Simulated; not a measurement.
# InSbSeS2: what a guessed cell relaxes into, part 3 of 4

Where does this trial cell of InSbSeS2 go when cell and atoms are let free?

DFT PBE, scalar-relativistic, plane waves, PAW. The steps go on from the part before.

**4. Full relaxation**

The end of the coarse run is made exact in the group found at a tolerance of 0.06 Å and reduced to its primitive cell.

input.yaml

```yaml
crystal:
  lattice:
    - [4.7050667077, 0.0, 0.0]
    - [0.0, 4.7814365585, 0.0]
    - [0.0, 0.0, 6.2639905109]
  atoms:
    - { symbol: In, position: [0.5, 0.5, 0.5926636623] }
    - { symbol: Sb, position: [0.0, 0.0, 0.1602200695] }
    - { symbol: Se, position: [0.5, 0.0, 0.3940008757] }
    - { symbol: S, position: [0.0, 0.5, 0.3810416768] }
    - { symbol: S, position: [0.5, 0.5, 0.9720747257] }
basis:
  ecutwfc: 420
kpoints:
  mp_grid: { grid: [8, 8, 6] }
hamiltonian:
  xc: pbe
scf:
  occupations: { method: gaussian, width: 0.1 }
output:
  forces: true
  stress: true
  eigenvalues: true
relax:
  adjacent_minimum: "off"
  f_tol: 0.01
  max_steps: 80
  cell: { stress_tol: 0.05 }
```

Launch:

```
dft run input.yaml --threads 1 --pin off --max-ram 2560MiB --backend cpu --events-out ev --progress --plain --runs-dir out
```

Standard output:

```text
Warning: RAYON_NUM_THREADS=1 ignored (pool sized by the plan → 1); use --threads N
Engine: dft, aarch64-unknown-linux-gnu
Pseudopotentials: kind: paw
Pseudopotential: In, paw, valence charge 13, recommended cutoff 420 eV (normal), In.paw
Pseudopotential: Sb, paw, valence charge 15, recommended cutoff 420 eV (normal), Sb.paw
Pseudopotential: Se, paw, valence charge 16, recommended cutoff 420 eV (normal), Se.paw
Pseudopotential: S, paw, valence charge 6, recommended cutoff 420 eV (normal), S.paw
Functional definition: PBE
  parameter kappa = 0.804
  parameter beta = 0.06672455060314922
  exchange = pbe_x(kappa = kappa, mu = beta*pi^2/3)
  correlation = pbe_c(beta = beta)
Crystal: 5 atoms, lattice volume = 140.921 Å³
Basis set: ecut = 420 eV, 2753 PW (Γ), exchange–correlation on 64×64×90 points (8 copies of the dense FFT grid, shifted against one another)
Bands: 34, of which v1, the nominal top of the filled ones, is band 28 counted from 1 (27 counted from 0)
Symmetry: 4 space group operations
Space group: Pmm2 (ITA 25), of the structure as read, at distance tolerance 5.2e-5 Å
k-points: 100 of 384 (time reversal used)
Non-local potential: In, projectors of the file, l = 0: 2, l = 1: 2, l = 2: 2, l = 3: 2
Non-local potential: Sb, projectors of the file, l = 0: 2, l = 1: 2, l = 2: 2, l = 3: 2
Non-local potential: Se, projectors of the file, l = 0: 2, l = 1: 2, l = 2: 3, l = 3: 1
Non-local potential: S, projectors of the file, l = 0: 2, l = 1: 2, l = 2: 2
PAW form: soft (Blöchl's): semilocal exchange-correlation on the pseudo side does not see the compensation charge
PAW one-centre angular grid: In, 590 points (default); XC on 64 Gauss nodes
PAW one-centre angular grid: Sb, 590 points (default); XC on 64 Gauss nodes
PAW one-centre angular grid: Se, 590 points (default); XC on 64 Gauss nodes
PAW one-centre angular grid: S, 110 points (default); XC on 64 Gauss nodes
Initial density: superposition of atomic densities (neutral atoms: chi_scale 0, normalization atom), corrected by the library's trained network
Initial wavefunctions: pseudopotential atomic-orbital guess
Functional: x = pbe(κ = 0.804, μ = 0.2195149727645171), c = pbe(β = 0.06672455060314922)
SCF iter   1: F=—  HF=-19356.332484 eV  |F-HF|=—  |Δ(HF+E_count)|=         —  Δρ=2.52e-3  dr2=1.53e-2  ethr=1.77e-3  ⟨swp⟩=6.8  Hψ=14774  notcnv=0
preconditioner: auto → Kerker (q_TF=auto, 2.339 Å⁻¹)  [metal: Δε(μ)=0.063 eV  Ē_g=11.022 eV  σ=0.100 eV  W_gap=0.34  n_scr=28 (ndim 8)  ℏωp=18.8 eV  f_vac=0.116  D(μ)=0.30/eV (n_scr^D=0)]
SCF iter   2: F=—  HF=-19356.328842 eV  |F-HF|=—  |Δ(HF+E_count)|=   3.64e-3  Δρ=1.36e-3  dr2=5.11e-3  ethr=2.74e-5  ⟨swp⟩=1.9  Hψ=4970  notcnv=0
SCF iter   3: F=—  HF=-19356.328730 eV  |F-HF|=—  |Δ(HF+E_count)|=   1.12e-4  Δρ=4.55e-4  dr2=6.22e-4  ethr=9.12e-6  ⟨swp⟩=2.8  Hψ=5783  notcnv=0
SCF iter   4: F=—  HF=-19356.328703 eV  |F-HF|=—  |Δ(HF+E_count)|=   2.70e-5  Δρ=2.20e-4  dr2=2.45e-4  ethr=1.11e-6  ⟨swp⟩=2.9  Hψ=5777  notcnv=0
SCF iter   5: F=—  HF=-19356.328747 eV  |F-HF|=—  |Δ(HF+E_count)|=   4.35e-5  Δρ=1.19e-4  dr2=8.33e-5  ethr=4.37e-7  ⟨swp⟩=2.0  Hψ=5986  notcnv=0
SCF iter   6: F=—  HF=-19356.328857 eV  |F-HF|=—  |Δ(HF+E_count)|=   1.10e-4  Δρ=6.61e-5  dr2=2.24e-5  ethr=1.49e-7  ⟨swp⟩=2.0  Hψ=5992  notcnv=0
SCF iter   7: F=—  HF=-19356.328869 eV  |F-HF|=—  |Δ(HF+E_count)|=   1.17e-5  Δρ=2.85e-5  dr2=3.22e-6  ethr=4.00e-8  ⟨swp⟩=2.0  Hψ=6019  notcnv=0
SCF iter   8: F=—  HF=-19356.328871 eV  |F-HF|=—  |Δ(HF+E_count)|=   2.55e-6  Δρ=1.29e-5  dr2=3.40e-7  ethr=5.76e-9  ⟨swp⟩=2.9  Hψ=5860  notcnv=0
SCF iter   9: F=-19356.328871 eV  HF=-19356.328871 eV  |F-HF|=4.82e-8  |Δ(HF+E_count)|=   3.09e-7  Δρ=3.40e-6  dr2=3.24e-8  ethr=1.79e-10  ⟨swp⟩=9.4  Hψ=14553  notcnv=0
SCF 1 converged in 9 iterations: F = -19356.328871 eV  dr2 = 3.24e-8
relax step   1: F+E_penalty+E_count = -19356.32887148 eV  Δ(F+E_penalty+E_count) = +0.000e0 eV  max|allowed force component| = 6.076e-2 eV/Å  Δτ_max = 0.0000 Å  P = +0.070 GPa  Ω = 140.921 Å³  (9 SCF iters, dr2 threshold 1.00e-7 eV, accepted)
Crystal: 5 atoms, lattice volume = 141.817 Å³
Basis set: ecut = 420 eV, 2771 PW (Γ), exchange–correlation on 64×64×90 points (8 copies of the dense FFT grid, shifted against one another)
Initial density: handed on by an earlier stage of this run
Initial wavefunctions: those handed on with the density
iter 1 solved again at ethr=2.12e-6 eV; its pass at ethr=3.10e-3 eV (dr2=1.19e-3 eV) is discarded
SCF iter   1: F=—  HF=-19356.328450 eV  |F-HF|=—  |Δ(HF+E_count)|=         —  Δρ=1.12e-3  dr2=1.14e-3  ethr=2.12e-6  ⟨swp⟩=2.8  Hψ=16942  notcnv=0
preconditioner: auto → Kerker (q_TF=auto, 2.337 Å⁻¹)  [metal: Δε(μ)=0.088 eV  Ē_g=10.997 eV  σ=0.100 eV  W_gap=0.47  n_scr=28 (ndim 8)  ℏωp=18.7 eV  f_vac=0.121  D(μ)=0.30/eV (n_scr^D=0)]
SCF iter   2: F=—  HF=-19356.328176 eV  |F-HF|=—  |Δ(HF+E_count)|=   2.74e-4  Δρ=5.50e-4  dr2=3.05e-4  ethr=2.04e-6  ⟨swp⟩=2.0  Hψ=3861  notcnv=0
SCF iter   3: F=—  HF=-19356.328125 eV  |F-HF|=—  |Δ(HF+E_count)|=   5.05e-5  Δρ=1.15e-4  dr2=5.58e-5  ethr=5.45e-7  ⟨swp⟩=2.1  Hψ=5122  notcnv=0
SCF iter   4: F=—  HF=-19356.328174 eV  |F-HF|=—  |Δ(HF+E_count)|=   4.81e-5  Δρ=4.65e-5  dr2=1.25e-5  ethr=9.96e-8  ⟨swp⟩=1.1  Hψ=3405  notcnv=0
SCF iter   5: F=—  HF=-19356.328174 eV  |F-HF|=—  |Δ(HF+E_count)|=   2.36e-7  Δρ=2.18e-5  dr2=2.56e-6  ethr=2.23e-8  ⟨swp⟩=2.0  Hψ=4489  notcnv=0
SCF iter   6: F=—  HF=-19356.328175 eV  |F-HF|=—  |Δ(HF+E_count)|=   6.83e-7  Δρ=1.05e-5  dr2=4.25e-7  ethr=4.57e-9  ⟨swp⟩=2.0  Hψ=6188  notcnv=0
SCF iter   7: F=-19356.328175 eV  HF=-19356.328175 eV  |F-HF|=4.20e-9  |Δ(HF+E_count)|=   1.52e-7  Δρ=5.19e-6  dr2=1.17e-7  ethr=4.12e-10  ⟨swp⟩=5.2  Hψ=13803  notcnv=0
SCF 2 converged in 7 iterations: F = -19356.328175 eV  dr2 = 1.17e-7
relax step   2: F+E_penalty+E_count = -19356.32817467 eV  Δ(F+E_penalty+E_count) = +6.968e-4 eV  max|allowed force component| = 4.671e-2 eV/Å  Δτ_max = 0.0163 Å  P = -0.057 GPa  Ω = 141.817 Å³  energy of the carried Pulay correction = -1.364e-4 eV  (7 SCF iters, dr2 threshold 2.31e-7 eV, rejected (line search))
Crystal: 5 atoms, lattice volume = 141.152 Å³
Basis set: ecut = 420 eV, 2755 PW (Γ), exchange–correlation on 64×64×90 points (8 copies of the dense FFT grid, shifted against one another)
iter 1 solved again at ethr=9.73e-7 eV; its pass at ethr=3.10e-3 eV (dr2=5.45e-4 eV) is discarded
SCF iter   1: F=—  HF=-19356.329341 eV  |F-HF|=—  |Δ(HF+E_count)|=         —  Δρ=7.54e-4  dr2=5.23e-4  ethr=9.73e-7  ⟨swp⟩=2.8  Hψ=16850  notcnv=0
preconditioner: auto → Kerker (q_TF=auto, 2.339 Å⁻¹)  [metal: Δε(μ)=0.073 eV  Ē_g=11.001 eV  σ=0.100 eV  W_gap=0.39  n_scr=28 (ndim 8)  ℏωp=18.8 eV  f_vac=0.119  D(μ)=0.30/eV (n_scr^D=0)]
SCF iter   2: F=—  HF=-19356.329242 eV  |F-HF|=—  |Δ(HF+E_count)|=   9.82e-5  Δρ=3.91e-4  dr2=1.69e-4  ethr=9.34e-7  ⟨swp⟩=2.0  Hψ=3659  notcnv=0
SCF iter   3: F=—  HF=-19356.329220 eV  |F-HF|=—  |Δ(HF+E_count)|=   2.29e-5  Δρ=8.04e-5  dr2=3.37e-5  ethr=3.02e-7  ⟨swp⟩=2.4  Hψ=5554  notcnv=0
SCF iter   4: F=—  HF=-19356.329310 eV  |F-HF|=—  |Δ(HF+E_count)|=   8.99e-5  Δρ=3.48e-5  dr2=7.68e-6  ethr=6.03e-8  ⟨swp⟩=1.1  Hψ=3456  notcnv=0
SCF iter   5: F=—  HF=-19356.329306 eV  |F-HF|=—  |Δ(HF+E_count)|=   3.10e-6  Δρ=1.72e-5  dr2=1.31e-6  ethr=1.37e-8  ⟨swp⟩=2.0  Hψ=6191  notcnv=0
SCF iter   6: F=—  HF=-19356.329309 eV  |F-HF|=—  |Δ(HF+E_count)|=   2.39e-6  Δρ=9.50e-6  dr2=3.67e-7  ethr=2.33e-9  ⟨swp⟩=2.0  Hψ=6202  notcnv=0
SCF iter   7: F=—  HF=-19356.329309 eV  |F-HF|=—  |Δ(HF+E_count)|=   6.51e-8  Δρ=3.91e-6  dr2=6.26e-8  ethr=6.56e-10  ⟨swp⟩=2.0  Hψ=6199  notcnv=0
SCF iter   8: F=—  HF=-19356.329309 eV  |F-HF|=—  |Δ(HF+E_count)|=   5.44e-8  Δρ=1.96e-6  dr2=1.39e-8  ethr=1.12e-10  ⟨swp⟩=2.0  Hψ=4495  notcnv=0
SCF iter   9: F=—  HF=-19356.329309 eV  |F-HF|=—  |Δ(HF+E_count)|=   1.09e-8  Δρ=7.66e-7  dr2=2.92e-9  ethr=2.49e-11  ⟨swp⟩=2.0  Hψ=4570  notcnv=0
SCF iter  10: F=—  HF=-19356.329309 eV  |F-HF|=—  |Δ(HF+E_count)|=   1.58e-9  Δρ=3.85e-7  dr2=6.37e-10  ethr=5.22e-12  ⟨swp⟩=2.1  Hψ=6158  notcnv=0
SCF iter  11: F=—  HF=-19356.329309 eV  |F-HF|=—  |Δ(HF+E_count)|=  6.22e-10  Δρ=1.70e-7  dr2=7.92e-11  ethr=1.14e-12  ⟨swp⟩=2.0  Hψ=5686  notcnv=0
SCF iter  12: F=-19356.329309 eV  HF=-19356.329309 eV  |F-HF|=2.18e-11  |Δ(HF+E_count)|=  1.31e-10  Δρ=7.53e-8  dr2=1.20e-11  ethr=1.00e-12  ⟨swp⟩=4.4  Hψ=11066  notcnv=0
SCF 3 converged in 12 iterations: F = -19356.329309 eV  dr2 = 1.20e-11
relax step   3: F+E_penalty+E_count = -19356.32930893 eV  Δ(F+E_penalty+E_count) = -4.374e-4 eV  max|allowed force component| = 5.206e-3 eV/Å  Δτ_max = 0.0063 Å  P = -0.017 GPa  Ω = 141.152 Å³  energy of the carried Pulay correction = -3.535e-5 eV  (12 SCF iters, accepted)
[... from here on, the SCF cycles and remarks between the steps are left out ...]
relax step   4: F+E_penalty+E_count = -19356.32940206 eV  Δ(F+E_penalty+E_count) = -9.314e-5 eV  max|allowed force component| = 7.268e-3 eV/Å  Δτ_max = 0.0021 Å  P = -0.001 GPa  Ω = 141.107 Å³  energy of the carried Pulay correction = -2.841e-5 eV  (6 SCF iters, dr2 threshold 9.45e-9 eV, accepted)
relax step   5: F+E_penalty+E_count = -19356.32959106 eV  Δ(F+E_penalty+E_count) = -1.890e-4 eV  max|allowed force component| = 1.920e-2 eV/Å  Δτ_max = 0.0060 Å  P = +0.006 GPa  Ω = 140.998 Å³  energy of the carried Pulay correction = -1.172e-5 eV  (7 SCF iters, dr2 threshold 7.79e-9 eV, accepted)
relax step   6: F+E_penalty+E_count = -19356.33038761 eV  Δ(F+E_penalty+E_count) = -7.966e-4 eV  max|allowed force component| = 6.233e-2 eV/Å  Δτ_max = 0.0262 Å  P = +0.057 GPa  Ω = 140.596 Å³  energy of the carried Pulay correction = +4.973e-5 eV  (8 SCF iters, dr2 threshold 2.30e-8 eV, accepted)
relax step   7: F+E_penalty+E_count = -19356.32817410 eV  Δ(F+E_penalty+E_count) = +2.214e-3 eV  max|allowed force component| = 2.787e-1 eV/Å  Δτ_max = 0.1328 Å  P = +0.280 GPa  Ω = 138.568 Å³  energy of the carried Pulay correction = +3.624e-4 eV  (8 SCF iters, dr2 threshold 2.43e-7 eV, rejected (line search))
relax step   8: F+E_penalty+E_count = -19356.33384580 eV  Δ(F+E_penalty+E_count) = -3.458e-3 eV  max|allowed force component| = 1.023e-1 eV/Å  Δτ_max = 0.0483 Å  P = +0.083 GPa  Ω = 140.232 Å³  energy of the carried Pulay correction = +1.055e-4 eV  (13 SCF iters, accepted)
relax step   9: F+E_penalty+E_count = -19356.33946844 eV  Δ(F+E_penalty+E_count) = -5.623e-3 eV  max|allowed force component| = 1.593e-1 eV/Å  Δτ_max = 0.0731 Å  P = +0.114 GPa  Ω = 139.496 Å³  energy of the carried Pulay correction = +2.188e-4 eV  (8 SCF iters, dr2 threshold 5.00e-7 eV, accepted)
relax step  10: F+E_penalty+E_count = -19356.33783057 eV  Δ(F+E_penalty+E_count) = +1.638e-3 eV  max|allowed force component| = 2.332e-1 eV/Å  Δτ_max = 0.1325 Å  P = +0.456 GPa  Ω = 137.958 Å³  energy of the carried Pulay correction = +4.573e-4 eV  (8 SCF iters, dr2 threshold 5.00e-7 eV, rejected (line search))
relax step  11: F+E_penalty+E_count = -19356.33488027 eV  Δ(F+E_penalty+E_count) = +4.588e-3 eV  max|allowed force component| = 2.984e-1 eV/Å  Δτ_max = 0.0704 Å  P = -0.335 GPa  Ω = 139.683 Å³  energy of the carried Pulay correction = +1.900e-4 eV  (13 SCF iters, rejected (line search))
relax step  12: F+E_penalty+E_count = -19356.34565149 eV  Δ(F+E_penalty+E_count) = -6.183e-3 eV  max|allowed force component| = 7.206e-2 eV/Å  Δτ_max = 0.0342 Å  P = +0.105 GPa  Ω = 139.892 Å³  energy of the carried Pulay correction = +1.577e-4 eV  (13 SCF iters, accepted)
relax step  13: F+E_penalty+E_count = -19356.35193984 eV  Δ(F+E_penalty+E_count) = -6.288e-3 eV  max|allowed force component| = 2.507e-2 eV/Å  Δτ_max = 0.0386 Å  P = +0.178 GPa  Ω = 139.272 Å³  energy of the carried Pulay correction = +2.533e-4 eV  (7 SCF iters, dr2 threshold 5.00e-7 eV, accepted)
relax step  14: F+E_penalty+E_count = -19356.35255087 eV  Δ(F+E_penalty+E_count) = -6.110e-4 eV  max|allowed force component| = 6.920e-2 eV/Å  Δτ_max = 0.0737 Å  P = -0.218 GPa  Ω = 140.182 Å³  energy of the carried Pulay correction = +1.132e-4 eV  (7 SCF iters, dr2 threshold 1.97e-7 eV, accepted)
relax step  15: F+E_penalty+E_count = -19356.35403619 eV  Δ(F+E_penalty+E_count) = -1.485e-3 eV  max|allowed force component| = 7.034e-3 eV/Å  Δτ_max = 0.0373 Å  P = +0.003 GPa  Ω = 139.924 Å³  energy of the carried Pulay correction = +1.528e-4 eV  (6 SCF iters, dr2 threshold 2.99e-7 eV, accepted)
relax step  16: F+E_penalty+E_count = -19356.35413918 eV  Δ(F+E_penalty+E_count) = -1.030e-4 eV  max|allowed force component| = 3.561e-3 eV/Å  Δτ_max = 0.0060 Å  P = -0.001 GPa  Ω = 139.830 Å³  energy of the carried Pulay correction = +1.673e-4 eV  (9 SCF iters, accepted)
Basis set: ecut = 420 eV, 2739 PW (Γ), exchange–correlation on 60×72×90 points (8 copies of the dense FFT grid, shifted against one another)
Initial wavefunctions: pseudopotential atomic-orbital guess (no wavefunctions were taken with the density)
iter 1 solved again at ethr=3.65e-7 eV; its pass at ethr=3.10e-3 eV (dr2=2.05e-4 eV) is discarded
SCF iter   1: F=—  HF=-19356.351010 eV  |F-HF|=—  |Δ(HF+E_count)|=         —  Δρ=3.84e-4  dr2=5.81e-6  ethr=3.65e-7  ⟨swp⟩=3.0  Hψ=23304  notcnv=0
preconditioner: auto → Resta (q_TF=auto, 2.342 Å⁻¹)  ε∞=4.0  [insulator: Δε(μ)=0.201 eV  Ē_g=10.969 eV  σ=0.100 eV  W_gap=0.55  n_scr=32 (ndim 8)  ℏωp=18.8 eV  f_vac=0.107  D(μ)=0.31/eV (n_scr^D=0)  ε∞_Penn≈4.0]
SCF iter   2: F=—  HF=-19356.353441 eV  |F-HF|=—  |Δ(HF+E_count)|=   2.43e-3  Δρ=1.94e-4  dr2=1.53e-6  ethr=1.04e-8  ⟨swp⟩=2.0  Hψ=4458  notcnv=0
SCF iter   3: F=—  HF=-19356.354237 eV  |F-HF|=—  |Δ(HF+E_count)|=   7.96e-4  Δρ=1.85e-5  dr2=3.49e-7  ethr=2.74e-9  ⟨swp⟩=2.0  Hψ=5065  notcnv=0
SCF iter   4: F=—  HF=-19356.354242 eV  |F-HF|=—  |Δ(HF+E_count)|=   5.03e-6  Δρ=2.33e-6  dr2=5.01e-9  ethr=6.23e-10  ⟨swp⟩=2.0  Hψ=4339  notcnv=0
SCF iter   5: F=—  HF=-19356.354242 eV  |F-HF|=—  |Δ(HF+E_count)|=   3.73e-8  Δρ=7.87e-7  dr2=1.24e-9  ethr=8.95e-12  ⟨swp⟩=2.0  Hψ=6182  notcnv=0
SCF iter   6: F=—  HF=-19356.354242 eV  |F-HF|=—  |Δ(HF+E_count)|=   1.50e-9  Δρ=3.36e-7  dr2=4.44e-10  ethr=2.22e-12  ⟨swp⟩=2.0  Hψ=4234  notcnv=0
SCF iter   7: F=—  HF=-19356.354242 eV  |F-HF|=—  |Δ(HF+E_count)|=  4.04e-10  Δρ=1.58e-7  dr2=9.86e-11  ethr=1.00e-12  ⟨swp⟩=2.0  Hψ=4214  notcnv=0
SCF iter   8: F=-19356.354242 eV  HF=-19356.354242 eV  |F-HF|=3.64e-12  |Δ(HF+E_count)|=  9.46e-11  Δρ=6.60e-8  dr2=1.50e-11  ethr=1.00e-12  ⟨swp⟩=4.2  Hψ=11379  notcnv=0
SCF 17 converged in 8 iterations: F = -19356.354242 eV  dr2 = 1.50e-11
relax step  17: F+E_penalty+E_count = -19356.35424186 eV  Δ(F+E_penalty+E_count) = -1.027e-4 eV  max|allowed force component| = 3.765e-3 eV/Å  Δτ_max = 0.0000 Å  P = -0.003 GPa  Ω = 139.830 Å³  stress off target by 1.91e-2 GPa  SCF on the basis re-selected at this cell (its energy is not comparable with the rows above)  (8 SCF iters)
basis re-selected at this cell: Δ(F+E_penalty+E_count) = -1.027e-4 eV, ΔP = -0.002 GPa vs the last step (what re-selecting the basis moved, of the pressure what is left beyond the Pulay correction that the steps carried, after the strain that the cell walked since its last selection, with what the two solves' SCF thresholds leave and, on support functions, any second-order correction that the steps lacked; it is no measure of the basis error at this ecutwfc). The dense FFT grid was sized anew with the basis: this SCF ran on 30×36×45 points, the steps before it on 32×32×45, so part of this shift can come from that change (see relax.cell in the input reference). This SCF's stress stands 1.91e-2 GPa from its target on what of the cell is left free (relax.cell.stress_tol is 5.00e-2 GPa) and its largest allowed force component is 3.76e-3 eV/Å (relax.f_tol is 1.00e-2 eV/Å): within both
SCF converged after 8 iterations
Free energy (F): -19356.354242 eV
Harris-Foulkes:  -19356.354242 eV  (|F-HF|=3.64e-12)
Internal energy: -19356.352674 eV  (E = F + TS)
E sigma→0 (E₀):  -19356.353458 eV
Entropy (-TS):   -0.001568 eV (-0.314 meV/atom)
Fermi energy:    6.104307 eV
--- Per-component energies (eV) ---
  E_band       = -709.008659
  E_kinetic    = 777.633623
  E_local      = -6751.900112  (includes V_loc(G=0)·N_el)
  E_nonlocal   = 190.601948
  E_hartree    = 3063.772062
  E_xc         = -649.651195
  E_vxc        = -465.149208  (∫ρ·V_xc dr)
  E_paw        = -11841.838061  (= ΣΔE_a)
  E_vpaw       = -587.738482  (= ΣTr[D̂ρ^β])
  E_aug_tail   = -0.000566  (compensation charges beyond the density's cutoff)
  E_ewald      = -4144.970372
  E_smearing   = -0.001568  (= −TS)
  E_closure    = -0.000000  (closes the sum)
  Σ components = -19356.354242   (vs F -19356.354242, Δ=0.00e0)
--- Forces (eV/Å), atoms counted from 1 ---
  atom   1  In    -0.00000000    -0.00000000     0.00172418
  atom   2  Sb     0.00000000     0.00000000     0.00205513
  atom   3  Se    -0.00000000    -0.00000000    -0.00025950
  atom   4  S      0.00000000     0.00000000     0.00024423
  atom   5  S      0.00000000    -0.00000000    -0.00376485
  max |Σ_I F_I| component: 8.11e-7 eV/Å
--- Stress (GPa, compression-positive) ---
       -0.011706       0.000000       0.000000
        0.000000       0.019095       0.000000
        0.000000       0.000000      -0.016909
  P = ⅓ Tr σ = -0.0032 GPa (-0.032 kbar)
--- Band table (eV; the first three rows and the last of 100) ---
  k-point 0: bands = ["-41.5300", "-41.5274", "-41.4899", "-41.4595", "-41.4557", "-23.5706", "-23.5659", "-23.5496", "-23.5390", "-23.5366", "-8.3684", "-8.1966", "-8.0121", "-8.0094", "-7.9901", "-7.9737", "-5.4395", "-4.6492", "-2.3740", "0.9059", "1.8174", "1.9810", "4.1691", "4.4304", "4.5844", "5.0379", "5.2046", "5.9411", "6.3259", "7.1744", "8.2788", "8.7051", "11.1565", "11.8192"]
  k-point 1: bands = ["-41.5300", "-41.5274", "-41.4899", "-41.4595", "-41.4557", "-23.5706", "-23.5659", "-23.5496", "-23.5390", "-23.5365", "-8.3737", "-8.1985", "-8.0122", "-8.0096", "-7.9901", "-7.9471", "-5.4509", "-4.7210", "-2.3047", "0.9286", "1.9103", "2.0005", "4.1962", "4.2665", "4.6037", "4.7683", "5.3163", "5.8019", "6.2955", "7.4274", "8.3675", "8.7951", "11.1683", "11.8865"]
  k-point 2: bands = ["-41.5300", "-41.5274", "-41.4899", "-41.4595", "-41.4557", "-23.5706", "-23.5659", "-23.5496", "-23.5390", "-23.5365", "-8.3832", "-8.2011", "-8.0125", "-8.0099", "-7.9901", "-7.8945", "-5.4802", "-4.8473", "-2.1809", "0.9762", "2.0409", "2.1453", "4.0139", "4.0608", "4.5227", "4.6524", "5.4632", "5.5417", "6.0836", "7.9880", "8.5020", "8.9735", "11.1522", "12.0738"]
  k-point 99: bands = ["-41.5299", "-41.5275", "-41.4900", "-41.4595", "-41.4556", "-23.5670", "-23.5655", "-23.5523", "-23.5392", "-23.5357", "-8.2203", "-8.2143", "-8.1228", "-8.0449", "-8.0122", "-6.6720", "-5.9019", "-4.7373", "-3.5537", "-0.6578", "1.9452", "2.2746", "2.4550", "4.3703", "5.3935", "5.4756", "5.7463", "5.8452", "7.6938", "8.1053", "8.4039", "8.9921", "10.7979", "11.1286"]
--- Relaxed structure (16 steps of the walk, 12 accepted, 1 SCFs on fresh bases) ---
  F+E_penalty+E_count = -19356.35424186 eV   max|allowed force component| = 3.765e-3 eV/Å   (the final SCF, on the basis selected at the relaxed cell)
  cell:  # Å, volume = 139.8298 Å³
    - [4.305970190343792, 1.878640310984525e-18, 5.067271434392877e-32]
    - [1.909133285722151e-18, 5.15261908588426, -1.964250040857542e-32]
    - [6.746204071718226e-32, -2.5732943366347875e-32, 6.3023236342236855]
  atoms:
    - { symbol: In, position: [0.5, 0.5000000000000001, 0.5861859457237871] }
    - { symbol: Sb, position: [1.2130014309060512e-32, -3.668061093063207e-33, 0.16470235047250942] }
    - { symbol: Se, position: [0.5, -6.604148661931104e-35, 0.4350796139609171] }
    - { symbol: S, position: [2.0242906335502088e-33, 0.5000000000000001, 0.3502140262603804] }
    - { symbol: S, position: [0.5, 0.5000000000000001, 0.9638190735824064] }
```

Run time: 15 min. Hardware: 1 thread of Arm Neoverse V2, shared host; peak memory 0.69 GiB.

The steps of the relaxation:

```csv
step,energy from step 1 (eV/cell),largest force component (eV/Å),pressure (GPa),volume (Å³)
1,0.0000,0.0608,0.07,140.92
2,0.0007,0.0467,-0.06,141.82
3,-0.0004,0.0052,-0.02,141.15
4,-0.0005,0.0073,0.00,141.11
5,-0.0007,0.0192,0.01,141.00
6,-0.0015,0.0623,0.06,140.60
7,0.0007,0.2787,0.28,138.57
8,-0.0050,0.1023,0.08,140.23
9,-0.0106,0.1593,0.11,139.50
10,-0.0090,0.2332,0.46,137.96
11,-0.0060,0.2984,-0.34,139.68
12,-0.0168,0.0721,0.10,139.89
13,-0.0231,0.0251,0.18,139.27
14,-0.0237,0.0692,-0.22,140.18
15,-0.0252,0.0070,0.00,139.92
16,-0.0253,0.0036,0.00,139.83
17,-0.0254,0.0038,0.00,139.83
```

Step 1 is the start. Step 17 repeats the geometry before it on a plane-wave basis chosen anew for that cell, so its energy need not be comparable with the rows above. Steps 2, 7, 10, 11 were tried and not accepted.

|  | before | after | change |
| --- | --- | --- | --- |
| a (Å) | 4.705 | 4.306 | -8.5 % |
| b (Å) | 4.781 | 5.153 | +7.8 % |
| c (Å) | 6.264 | 6.302 | +0.6 % |
| volume (Å³/atom) | 28.18 | 27.97 | -0.8 % |
| shortest distance (Å) | 2.377 | 2.380 | +0.1 % |
| space group (0.01 Å) | Pmm2 | Pmm2 | same |

Forces and stress were held to the start's 4 operations: a distortion of lower symmetry was not tested.

[end of part 3 of 4]
